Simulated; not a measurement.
# Ionising uranium step by step, U²³⁺ to U⁴⁵⁺

How much does each further electron of uranium cost? Each ion is computed in its NIST ground configuration. The LB94 potential has no energy functional, so minus the highest eigenvalue is the estimate.

Method: Dirac Kohn-Sham, LB94 model potential, spin-unpolarised, spherical densities, finite nucleus; open shells fill j = l - 1/2 first. Code: a radial shooting solver on a logarithmic mesh, Libxc functionals.

**1. Starting point**

| Quantity | Value |
| --- | --- |
| element | uranium (Z = 92) |
| charges | 23 to 45 |
| first configuration | [Xe] 4f14 5d1 |
| last configuration | [Kr] 4d10 4f1 |

In the logs a row gives level, spin channel, occupation and eigenvalue; Etot, Ekin, Encl (electron-nucleus), Eh (Hartree) and Exc are energies, all in hartree; err is the last residual, it the number of iterations.

LB94 adds a gradient term to the LDA potential that gives it a −1/r tail. It is a model potential with no energy functional, so Etot and Exc are not given.

**2. U²³⁺, [Xe] 4f14 5d1**

The run's settings:

```text
Z 92
configuration [Xe] 4f14 5d1
relativity Dirac
functional lda,pw
model_potential LB94
spin unpolarised
j_filling energy
nucleus finite rms 5.8571 fm
c 137.035999084
```

Standard output:

```text
1s1/2   1   2.0000       -4283.63149431
2s1/2   1   2.0000        -817.76624541
2p1/2   1   2.0000        -790.76459281
2p3/2   1   4.0000        -649.08680544
3s1/2   1   2.0000        -221.84880244
3p1/2   1   2.0000        -209.25503284
3p3/2   1   4.0000        -176.59163419
3d3/2   1   4.0000        -156.17626245
3d5/2   1   6.0000        -149.52935236
4s1/2   1   2.0000         -71.22038290
4p1/2   1   2.0000         -65.49626619
4p3/2   1   4.0000         -56.94724619
4d3/2   1   4.0000         -47.67486112
4d5/2   1   6.0000         -46.08591890
4f5/2   1   6.0000         -33.91926051
4f7/2   1   8.0000         -33.49494039
5s1/2   1   2.0000         -30.14830310
5p1/2   1   2.0000         -27.79537413
5p3/2   1   4.0000         -25.37785303
5d3/2   1   1.0000         -21.70700040
5d5/2   1   0.0000         -21.27920628
Etot None
Ekin 34201.580015391635
Encl -70592.19110502936
Eh 8979.222280110367
Exc None
err 1.022967682018626e-09
it 15
```

5d3/2 is the highest filled level (-590.68 eV).

From the orbitals of this run (lengths in bohr):

```csv
level,occupation,energy (eV),<r>,outermost maximum (interpolated),90 % within,nodes
4d5/2,6,-1254.1,0.3591,0.332,0.530,1
4f5/2,6,-922.99,0.3449,0.280,0.532,0
4f7/2,8,-911.44,0.3499,0.285,0.539,0
5s1/2,2,-820.38,0.6359,0.618,0.891,4
5p1/2,2,-756.35,0.6528,0.632,0.920,3
5p3/2,4,-690.57,0.7130,0.694,1.00,3
5d3/2,1,-590.68,0.7549,0.729,1.07,2
5d5/2,0,-579.04,0.7715,0.747,1.09,2
```

The radial density on a logarithmic grid:

```csv
r (bohr),4πr²ρ (e/bohr)
0.000627,12.18
0.000935,21.01
0.00139,35.10
0.00208,56.09
0.00308,83.53
0.00459,114.6
0.00685,138.1
0.0102,141.5
0.0153,128.2
0.0228,132.4
0.0339,168.3
0.0506,170.0
0.0755,142.5
0.113,171.5
0.168,127.4
0.251,114.2
0.374,96.55
0.558,37.17
0.833,13.98
1.24,0.9457
```

**3. U²⁴⁺, [Xe] 4f14**

Changes since step 2:

```diff
@@ -1,3 +1,3 @@
 Z 92
-configuration [Xe] 4f14 5d1
+configuration [Xe] 4f14
 relativity Dirac
```

Standard output:

```text
1s1/2   1   2.0000       -4285.13097469
2s1/2   1   2.0000        -819.26432448
2p1/2   1   2.0000        -792.26751821
2p3/2   1   4.0000        -650.58531172
3s1/2   1   2.0000        -223.28223737
3p1/2   1   2.0000        -210.69274106
3p3/2   1   4.0000        -178.02122597
3d3/2   1   4.0000        -157.61825086
3d5/2   1   6.0000        -150.96809053
4s1/2   1   2.0000         -72.58543431
4p1/2   1   2.0000         -66.86253252
4p3/2   1   4.0000         -58.30108043
4d3/2   1   4.0000         -49.03121520
4d5/2   1   6.0000         -47.43844041
4f5/2   1   6.0000         -35.27485073
4f7/2   1   8.0000         -34.84867257
5s1/2   1   2.0000         -31.37689780
5p1/2   1   2.0000         -29.01229461
5p3/2   1   4.0000         -26.55251316
Etot None
Ekin 34178.98086520334
Encl -70455.12781997598
Eh 8884.780942978392
Exc None
err 2.741128736515875e-09
it 15
```

Highest occupied level: 5p3/2 at -722.53 eV.

**4. U²⁵⁺, [Kr] 4d10 4f14 5s2 5p5**

Changes since step 3:

```diff
@@ -1,3 +1,3 @@
 Z 92
-configuration [Xe] 4f14
+configuration [Kr] 4d10 4f14 5s2 5p5 6s0 5d0
 relativity Dirac
```

Standard output:

```text
1s1/2   1   2.0000       -4286.76791543
2s1/2   1   2.0000        -820.83472506
2p1/2   1   2.0000        -793.85309383
2p3/2   1   4.0000        -652.15755910
3s1/2   1   2.0000        -224.78848745
3p1/2   1   2.0000        -212.20538367
3p3/2   1   4.0000        -179.52394305
3d3/2   1   4.0000        -159.13091994
3d5/2   1   6.0000        -152.47763912
4s1/2   1   2.0000         -74.02413887
4p1/2   1   2.0000         -68.30283881
4p3/2   1   4.0000         -59.72772026
4d3/2   1   4.0000         -50.45953479
4d5/2   1   6.0000         -48.86266228
4f5/2   1   6.0000         -36.70194986
4f7/2   1   8.0000         -36.27379833
5s1/2   1   2.0000         -32.65463399
5p1/2   1   2.0000         -30.27668737
5p3/2   1   3.0000         -27.76734627
6s1/2   1   0.0000         -18.72757206
5d3/2   1   0.0000         -24.03283959
5d5/2   1   0.0000         -23.57873986
Etot None
Ekin 34151.432299096676
Encl -70304.69762371111
Eh 8786.64305097971
Exc None
err 2.3315336969188338e-09
it 15
```

5p3/2 is the highest filled level (-755.59 eV).

**5. U²⁶⁺, [Kr] 4d10 4f14 5s2 5p4**

Changes since step 4:

```diff
@@ -1,3 +1,3 @@
 Z 92
-configuration [Kr] 4d10 4f14 5s2 5p5 6s0 5d0
+configuration [Kr] 4d10 4f14 5s2 5p4
 relativity Dirac
```

Standard output:

```text
1s1/2   1   2.0000       -4288.43580861
2s1/2   1   2.0000        -822.43266658
2p1/2   1   2.0000        -795.46697548
2p3/2   1   4.0000        -653.75743418
3s1/2   1   2.0000        -226.31893454
3p1/2   1   2.0000        -213.74255834
3p3/2   1   4.0000        -181.05065907
3d3/2   1   4.0000        -160.66812953
3d5/2   1   6.0000        -154.01156193
4s1/2   1   2.0000         -75.48328830
4p1/2   1   2.0000         -69.76369518
4p3/2   1   4.0000         -61.17427225
4d3/2   1   4.0000         -51.90792502
4d5/2   1   6.0000         -50.30677859
4f5/2   1   6.0000         -38.14929913
4f7/2   1   8.0000         -37.71909765
5s1/2   1   2.0000         -33.94810600
5p1/2   1   2.0000         -31.55689021
5p3/2   1   2.0000         -28.99709150
Etot None
Ekin 34122.4522706516
Encl -70151.41323957237
Eh 8688.272548301806
Exc None
err 1.89397127766139e-09
it 15
```

The top filled level is 5p3/2, -789.05 eV.

**6. U²⁷⁺, [Kr] 4d10 4f14 5s2 5p3**

Changes since step 5:

```diff
@@ -1,3 +1,3 @@
 Z 92
-configuration [Kr] 4d10 4f14 5s2 5p4
+configuration [Kr] 4d10 4f14 5s2 5p3 6s0 5d0
 relativity Dirac
```

Standard output:

```text
1s1/2   1   2.0000       -4290.13536800
2s1/2   1   2.0000        -824.05874625
2p1/2   1   2.0000        -797.10978588
2p3/2   1   4.0000        -655.38553646
3s1/2   1   2.0000        -227.87404241
3p1/2   1   2.0000        -215.30474264
3p3/2   1   4.0000        -182.60182740
3d3/2   1   4.0000        -162.23035920
3d5/2   1   6.0000        -155.57033122
4s1/2   1   2.0000         -76.96315535
4p1/2   1   2.0000         -71.24538282
4p3/2   1   4.0000         -62.64101034
4d3/2   1   4.0000         -53.37668011
4d5/2   1   6.0000         -51.77108577
4f5/2   1   6.0000         -39.61723261
4f7/2   1   8.0000         -39.18490569
5s1/2   1   2.0000         -35.25813495
5p1/2   1   2.0000         -32.85375171
5p3/2   1   1.0000         -30.24265524
6s1/2   1   0.0000         -20.60556912
5d3/2   1   0.0000         -26.44390353
5d5/2   1   0.0000         -25.96136108
Etot None
Ekin 34091.97988837668
Encl -69995.20733827126
Eh 8589.675428469769
Exc None
err 1.4654706987951454e-09
it 15
```

Highest occupied level: 5p3/2 at -822.94 eV.

**7. U²⁸⁺, [Kr] 4d10 4f14 5s2 5p2**

Changes since step 6:

```diff
@@ -1,3 +1,3 @@
 Z 92
-configuration [Kr] 4d10 4f14 5s2 5p3 6s0 5d0
+configuration [Kr] 4d10 4f14 5s2 5p2
 relativity Dirac
```

Standard output:

```text
1s1/2   1   2.0000       -4291.86774051
2s1/2   1   2.0000        -825.71395864
2p1/2   1   2.0000        -798.78255137
2p3/2   1   4.0000        -657.04286255
3s1/2   1   2.0000        -229.45462911
3p1/2   1   2.0000        -216.89277281
3p3/2   1   4.0000        -184.17825126
3d3/2   1   4.0000        -163.81844789
3d5/2   1   6.0000        -157.15477606
4s1/2   1   2.0000         -78.46428342
4p1/2   1   2.0000         -72.74845673
4p3/2   1   4.0000         -64.12848021
4d3/2   1   4.0000         -54.86637600
4d5/2   1   6.0000         -53.25616450
4f5/2   1   6.0000         -41.10638748
4f7/2   1   8.0000         -40.67186217
5s1/2   1   2.0000         -36.58646364
5p1/2   1   2.0000         -34.16910555
5p3/2   1   0.0000         -31.50618525
Etot None
Ekin 34059.92956473793
Encl -69835.97003614069
Eh 8490.838988725274
Exc None
err 1.1555879199048988e-09
it 15
```

Highest occupied level: 5p1/2 at -929.79 eV.

**8. U²⁹⁺, [Kr] 4d10 4f14 5s2 5p1**

Changes since step 7:

```diff
@@ -1,3 +1,3 @@
 Z 92
-configuration [Kr] 4d10 4f14 5s2 5p2
+configuration [Kr] 4d10 4f14 5s2 5p1
 relativity Dirac
```

Standard output:

```text
1s1/2   1   2.0000       -4293.79525221
2s1/2   1   2.0000        -827.51793947
2p1/2   1   2.0000        -800.60663465
2p3/2   1   4.0000        -658.84613404
3s1/2   1   2.0000        -231.16383899
3p1/2   1   2.0000        -218.61023883
3p3/2   1   4.0000        -185.88189401
3d3/2   1   4.0000        -165.53531900
3d5/2   1   6.0000        -158.86724356
4s1/2   1   2.0000         -80.07757311
4p1/2   1   2.0000         -74.36388199
4p3/2   1   4.0000         -65.72658444
4d3/2   1   4.0000         -56.46629896
4d5/2   1   6.0000         -54.85064185
4f5/2   1   6.0000         -42.70482899
4f7/2   1   8.0000         -42.26764177
5s1/2   1   2.0000         -37.97383945
5p1/2   1   1.0000         -35.54152189
5p3/2   1   0.0000         -32.81618334
Etot None
Ekin 34015.832088332994
Encl -69654.6592158679
Eh 8385.676490556823
Exc None
err 9.359735833285459e-10
it 15
```

Highest occupied level: 5p1/2 at -967.13 eV.

**9. U³⁰⁺, [Kr] 4d10 4f14 5s2**

Changes since step 8:

```diff
@@ -1,3 +1,3 @@
 Z 92
-configuration [Kr] 4d10 4f14 5s2 5p1
+configuration [Kr] 4d10 4f14 5s2
 relativity Dirac
```

Standard output:

```text
1s1/2   1   2.0000       -4295.75950976
2s1/2   1   2.0000        -829.35318793
2p1/2   1   2.0000        -802.46288267
2p3/2   1   4.0000        -660.68063934
3s1/2   1   2.0000        -232.89984684
3p1/2   1   2.0000        -220.35490374
3p3/2   1   4.0000        -187.61203698
3d3/2   1   4.0000        -167.27938181
3d5/2   1   6.0000        -160.60668476
4s1/2   1   2.0000         -81.71262592
4p1/2   1   2.0000         -76.00121611
4p3/2   1   4.0000         -67.34596574
4d3/2   1   4.0000         -58.08774785
4d5/2   1   6.0000         -56.46648613
4f5/2   1   6.0000         -44.32520916
4f7/2   1   8.0000         -43.88529077
5s1/2   1   2.0000         -39.38018147
Etot None
Ekin 33969.64075767608
Encl -69469.77978859324
Eh 8280.374559261718
Exc None
err 7.145107586967779e-10
it 15
```

The top filled level is 5s1/2, -1071.6 eV.

**10. U³¹⁺, [Kr] 4d10 4f14 5s1**

Changes since step 9:

```diff
@@ -1,3 +1,3 @@
 Z 92
-configuration [Kr] 4d10 4f14 5s2
+configuration [Kr] 4d10 4f14 5s1 5p0 6s0
 relativity Dirac
```

Standard output:

```text
1s1/2   1   2.0000       -4297.73016737
2s1/2   1   2.0000        -831.22147677
2p1/2   1   2.0000        -804.34945285
2p3/2   1   4.0000        -662.54896199
3s1/2   1   2.0000        -234.67892160
3p1/2   1   2.0000        -222.14225004
3p3/2   1   4.0000        -189.38533468
3d3/2   1   4.0000        -169.06669674
3d5/2   1   6.0000        -162.38964363
4s1/2   1   2.0000         -83.39078099
4p1/2   1   2.0000         -77.68156568
4p3/2   1   4.0000         -69.00772959
4d3/2   1   4.0000         -59.75169307
4d5/2   1   6.0000         -58.12466134
4f5/2   1   6.0000         -45.98867903
4f7/2   1   8.0000         -45.54594852
5s1/2   1   1.0000         -40.81727704
5p1/2   1   0.0000         -38.35505762
5p3/2   1   0.0000         -35.49909142
6s1/2   1   0.0000         -24.54874430
Etot None
Ekin 33918.080912682795
Encl -69274.72416380301
Eh 8174.033259500223
Exc None
err 5.96779930974195e-10
it 15
```

The top filled level is 5s1/2, -1110.7 eV.

**11. U³²⁺, [Kr] 4d10 4f14**

Changes since step 10:

```diff
@@ -1,3 +1,3 @@
 Z 92
-configuration [Kr] 4d10 4f14 5s1 5p0 6s0
+configuration [Kr] 4d10 4f14 5s0 5p0
 relativity Dirac
```

Standard output:

```text
1s1/2   1   2.0000       -4299.74010266
2s1/2   1   2.0000        -833.12495500
2p1/2   1   2.0000        -806.27197134
2p3/2   1   4.0000        -664.45247900
3s1/2   1   2.0000        -236.48886733
3p1/2   1   2.0000        -223.96089451
3p3/2   1   4.0000        -191.18913844
3d3/2   1   4.0000        -170.88535689
3d5/2   1   6.0000        -164.20371234
4s1/2   1   2.0000         -85.09337783
4p1/2   1   2.0000         -79.38658271
4p3/2   1   4.0000         -70.69374298
4d3/2   1   4.0000         -61.44043377
4d5/2   1   6.0000         -59.80763697
4f5/2   1   6.0000         -47.67803498
4f7/2   1   8.0000         -47.23250104
5s1/2   1   0.0000         -42.29667773
5p1/2   1   0.0000         -39.82089680
5p3/2   1   0.0000         -36.90263426
Etot None
Ekin 33863.984200693
Encl -69075.51888877069
Eh 8067.460382361623
Exc None
err 5.696835568802902e-10
it 15
```

Highest occupied level: 4f7/2 at -1285.3 eV.

**12. U³³⁺, [Kr] 4d10 4f13**

Changes since step 11:

```diff
@@ -1,3 +1,3 @@
 Z 92
-configuration [Kr] 4d10 4f14 5s0 5p0
+configuration [Kr] 4d10 4f13 5s0 5p0
 relativity Dirac
```

Standard output:

```text
1s1/2   1   2.0000       -4302.33763125
2s1/2   1   2.0000        -835.76824997
2p1/2   1   2.0000        -808.90303794
2p3/2   1   4.0000        -667.09489580
3s1/2   1   2.0000        -239.17647598
3p1/2   1   2.0000        -226.64920484
3p3/2   1   4.0000        -193.86679757
3d3/2   1   4.0000        -173.57118305
3d5/2   1   6.0000        -166.88865187
4s1/2   1   2.0000         -87.46106618
4p1/2   1   2.0000         -81.75766618
4p3/2   1   4.0000         -72.97761729
4d3/2   1   4.0000         -63.73641409
4d5/2   1   6.0000         -62.07871507
4f5/2   1   6.0000         -50.01271671
4f7/2   1   7.0000         -49.55610457
5s1/2   1   0.0000         -43.96837253
5p1/2   1   0.0000         -41.47323383
5p3/2   1   0.0000         -38.46520077
Etot None
Ekin 33818.170220697124
Encl -68837.7131675923
Eh 7919.5495943494325
Exc None
err 1.3808412684772395e-08
it 15
```

4f7/2 is the highest filled level (-1348.5 eV).

**13. U³⁴⁺, [Kr] 4d10 4f12**

Changes since step 12:

```diff
@@ -1,3 +1,3 @@
 Z 92
-configuration [Kr] 4d10 4f13 5s0 5p0
+configuration [Kr] 4d10 4f12 5s0 5p0
 relativity Dirac
```

Standard output:

```text
1s1/2   1   2.0000       -4304.98877923
2s1/2   1   2.0000        -838.46709730
2p1/2   1   2.0000        -811.58917423
2p3/2   1   4.0000        -669.79282100
3s1/2   1   2.0000        -241.91888372
3p1/2   1   2.0000        -229.39273073
3p3/2   1   4.0000        -196.59828977
3d3/2   1   4.0000        -176.31229709
3d5/2   1   6.0000        -169.62861700
4s1/2   1   2.0000         -89.86319892
4p1/2   1   2.0000         -84.16385007
4p3/2   1   4.0000         -75.29357149
4d3/2   1   4.0000         -66.06666125
4d5/2   1   6.0000         -64.38339900
4f5/2   1   6.0000         -52.38824941
4f7/2   1   6.0000         -51.92033112
5s1/2   1   0.0000         -45.66180993
5p1/2   1   0.0000         -43.14845630
5p3/2   1   0.0000         -40.05010915
Etot None
Ekin 33770.10939084931
Encl -68595.03307570613
Eh 7771.29427535877
Exc None
err 1.2368240163340911e-08
it 15
```

Highest occupied level: 4f7/2 at -1412.8 eV.

**14. U³⁵⁺, [Kr] 4d10 4f11**

Changes since step 13:

```diff
@@ -1,3 +1,3 @@
 Z 92
-configuration [Kr] 4d10 4f12 5s0 5p0
+configuration [Kr] 4d10 4f11
 relativity Dirac
```

Standard output:

```text
1s1/2   1   2.0000       -4307.69337620
2s1/2   1   2.0000        -841.22131993
2p1/2   1   2.0000        -814.33020618
2p3/2   1   4.0000        -672.54607682
3s1/2   1   2.0000        -244.71569798
3p1/2   1   2.0000        -232.19111225
3p3/2   1   4.0000        -199.38318260
3d3/2   1   4.0000        -179.10835739
3d5/2   1   6.0000        -172.42324946
4s1/2   1   2.0000         -92.29909291
4p1/2   1   2.0000         -86.60449031
4p3/2   1   4.0000         -77.64104448
4d3/2   1   4.0000         -68.43069725
4d5/2   1   6.0000         -66.72123113
4f5/2   1   6.0000         -54.80426635
4f7/2   1   5.0000         -54.32481015
Etot None
Ekin 33719.75607238505
Encl -68347.49434613727
Eh 7622.798565558385
Exc None
err 1.1065611983327998e-08
it 15
```

The top filled level is 4f7/2, -1478.3 eV.

**15. U³⁶⁺, [Kr] 4d10 4f10**

Changes since step 14:

```diff
@@ -1,3 +1,3 @@
 Z 92
-configuration [Kr] 4d10 4f11
+configuration [Kr] 4d10 4f10
 relativity Dirac
```

Standard output:

```text
1s1/2   1   2.0000       -4310.45127473
2s1/2   1   2.0000        -844.03076394
2p1/2   1   2.0000        -817.12598285
2p3/2   1   4.0000        -675.35450861
3s1/2   1   2.0000        -247.56654780
3p1/2   1   2.0000        -235.04401149
3p3/2   1   4.0000        -202.22106556
3d3/2   1   4.0000        -181.95904507
3d5/2   1   6.0000        -175.27221387
4s1/2   1   2.0000         -94.76810129
4p1/2   1   2.0000         -89.07897818
4p3/2   1   4.0000         -80.01951036
4d3/2   1   4.0000         -70.82807447
4d5/2   1   6.0000         -69.09178339
4f5/2   1   6.0000         -57.26042305
4f7/2   1   4.0000         -56.76919321
Etot None
Ekin 33667.0646148475
Encl -68095.11058736227
Eh 7474.164083275098
Exc None
err 9.866789154971785e-09
it 15
```

Highest occupied level: 4f7/2 at -1544.8 eV.

**16. U³⁷⁺, [Kr] 4d10 4f9**

Changes since step 15:

```diff
@@ -1,3 +1,3 @@
 Z 92
-configuration [Kr] 4d10 4f10
+configuration [Kr] 4d10 4f9
 relativity Dirac
```

Standard output:

```text
1s1/2   1   2.0000       -4313.26234894
2s1/2   1   2.0000        -846.89529723
2p1/2   1   2.0000        -819.97637500
2p3/2   1   4.0000        -678.21798352
3s1/2   1   2.0000        -250.47108251
3p1/2   1   2.0000        -237.95111120
3p3/2   1   4.0000        -205.11154870
3d3/2   1   4.0000        -184.86406275
3d5/2   1   6.0000        -178.17519643
4s1/2   1   2.0000         -97.26960991
4p1/2   1   2.0000         -91.58673668
4p3/2   1   4.0000         -82.42847473
4d3/2   1   4.0000         -73.25837213
4d5/2   1   6.0000         -71.49465384
4f5/2   1   6.0000         -59.75639479
4f7/2   1   3.0000         -59.25315143
Etot None
Ekin 33611.98929957708
Encl -67837.89341308625
Eh 7325.490139222814
Exc None
err 1.7881515960052714e-08
it 14
```

Highest occupied level: 4f7/2 at -1612.4 eV.

**17. U³⁸⁺, [Kr] 4d10 4f8**

Changes since step 16:

```diff
@@ -1,3 +1,3 @@
 Z 92
-configuration [Kr] 4d10 4f9
+configuration [Kr] 4d10 4f8
 relativity Dirac
```

Standard output:

```text
1s1/2   1   2.0000       -4316.12649350
2s1/2   1   2.0000        -849.81480850
2p1/2   1   2.0000        -822.88127413
2p3/2   1   4.0000        -681.13638946
3s1/2   1   2.0000        -253.42897069
3p1/2   1   2.0000        -240.91211379
3p3/2   1   4.0000        -208.05426160
3d3/2   1   4.0000        -187.82313350
3d5/2   1   6.0000        -181.13190390
4s1/2   1   2.0000         -99.80303389
4p1/2   1   2.0000         -94.12721712
4p3/2   1   4.0000         -84.86747113
4d3/2   1   4.0000         -75.72119298
4d5/2   1   6.0000         -73.92946334
4f5/2   1   6.0000         -62.29187429
4f7/2   1   2.0000         -61.77637317
Etot None
Ekin 33554.48427654387
Encl -67575.85254213914
Eh 7176.873924786693
Exc None
err 1.5685628132750742e-08
it 14
```

Highest occupied level: 4f7/2 at -1681.0 eV.

**18. U³⁹⁺, [Kr] 4d10 4f7**

Changes since step 17:

```diff
@@ -1,3 +1,3 @@
 Z 92
-configuration [Kr] 4d10 4f8
+configuration [Kr] 4d10 4f7 5s0 5p0
 relativity Dirac
```

Standard output:

```text
1s1/2   1   2.0000       -4319.04362278
2s1/2   1   2.0000        -852.78920650
2p1/2   1   2.0000        -825.84059167
2p3/2   1   4.0000        -684.10963437
3s1/2   1   2.0000        -256.43989939
3p1/2   1   2.0000        -243.92674055
3p3/2   1   4.0000        -211.04885250
3d3/2   1   4.0000        -190.83600010
3d5/2   1   6.0000        -184.14206287
4s1/2   1   2.0000        -102.36781429
4p1/2   1   2.0000         -96.69989576
4p3/2   1   4.0000         -87.33605775
4d3/2   1   4.0000         -78.21616020
4d5/2   1   6.0000         -76.39585256
4f5/2   1   6.0000         -64.86656951
4f7/2   1   1.0000         -64.33856181
5s1/2   1   0.0000         -54.44949039
5p1/2   1   0.0000         -51.86236969
5p3/2   1   0.0000         -48.30424258
Etot None
Ekin 33494.50349445485
Encl -67308.99587118914
Eh 7028.410677379408
Exc None
err 1.3612914201303355e-08
it 14
```

4f7/2 is the highest filled level (-1750.7 eV).

**19. U⁴⁰⁺, [Kr] 4d10 4f6**

Changes since step 18:

```diff
@@ -1,3 +1,3 @@
 Z 92
-configuration [Kr] 4d10 4f7 5s0 5p0
+configuration [Kr] 4d10 4f6
 relativity Dirac
```

Standard output:

```text
1s1/2   1   2.0000       -4322.01367049
2s1/2   1   2.0000        -855.81841957
2p1/2   1   2.0000        -828.85425860
2p3/2   1   4.0000        -687.13764577
3s1/2   1   2.0000        -259.50357367
3p1/2   1   2.0000        -246.99473122
3p3/2   1   4.0000        -214.09498781
3d3/2   1   4.0000        -193.90242461
3d5/2   1   6.0000        -187.20541931
4s1/2   1   2.0000        -104.96341490
4p1/2   1   2.0000         -99.30427059
4p3/2   1   4.0000         -89.83381416
4d3/2   1   4.0000         -80.74291431
4d5/2   1   6.0000         -78.89347888
4f5/2   1   6.0000         -67.48020158
4f7/2   1   0.0000         -66.93943364
Etot None
Ekin 33432.0006207507
Encl -67037.32951805332
Eh 6880.193824214221
Exc None
err 1.1656881305020685e-08
it 14
```

The top filled level is 4f5/2, -1836.2 eV.

(Continued in part 2 of 2.)

Run times: 23 timed runs behind this took 0.23 to 0.31 s of wall time each (median 0.26 s), on one thread (processor not recorded).
